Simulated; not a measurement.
Ti2Zn:

```xyz
3
Lattice="-1.5105 1.5105 5.2922 1.5105 -1.5105 5.2922 1.5105 1.5105 -5.2922" Properties=species:S:1:pos:R:3 pbc="T T T"
Zn    0.0000    0.0000    0.0000
Ti    0.0000    0.0000    3.5591
Ti    0.0000    0.0000    7.0253
```

The cell comes from a database or a generator and needn't be the stable form of this composition.

```yaml
Program: an electronic-structure code
Task: relaxation of cell and atoms
Functional: BLYP
Dispersion: D3(BJ)
Potentials_or_basis: built-in PAW
Cutoff: "420 eV (not typed: the program's choice for these potentials)"
k_mesh: 12 × 12 × 12
Occupations: fermi-dirac, width 0.05 eV
Spin: no spin polarisation
```

At the start: volume 16.10 Å³/atom.

Q: Where does the relaxation end?

A: It ends after 13 steps and the volume is 14.81 Å³/atom (-8.0 %); space group I4/mmm (No. 139, to 0.05 Å).

Step by step:
```csv
step,energy change (eV),largest force (eV/Å),volume (Å³)
1,0.0000,0.1498,48.30
2,-0.0320,0.5771,43.02
3,-0.0889,0.0242,45.26
4,-0.0902,0.0191,45.12
5,-0.0925,0.0186,44.99
6,-0.1047,0.0151,44.75
7,-0.1287,0.0902,44.44
8,-0.1301,0.0203,44.40
9,-0.1302,0.0014,44.41
10,-0.1330,0.0028,44.41
11,-0.1333,0.0007,44.47
12,-0.1334,0.0018,44.43
13,-0.1334,0.0018,44.43
```

Final structure:
```xyz
3
Lattice="-1.3690 1.3690 5.9260 1.3690 -1.3690 5.9260 1.3690 1.3690 -5.9260" Properties=species:S:1:pos:R:3 pbc="T T T"
Zn    0.0000    0.0000    0.0000
Ti    0.0000    0.0000    3.9747
Ti    0.0000    0.0000    7.8774
```

Caveat: the plane-wave basis is chosen anew once the cell has moved, so the energies of steps on either side of that aren't comparable; pairwise dispersion overbinds metals, which lowers pressure and volume; the PAW data sets come from PBE, with cores solved anew for the run's functional, which leaves a small shift of forces and pressure.

Run time: the BLYP+D3(BJ) cell relaxation behind this (3 atoms in its input) took 78 s on 2 threads of Arm Neoverse V1, with a peak memory of 0.42 GiB. The command was `dft run input.yaml --threads 2 --pin off --max-ram 5632MiB --backend cpu --events-out ev --progress --plain --runs-dir out`. The host was shared, and the program was a development build.
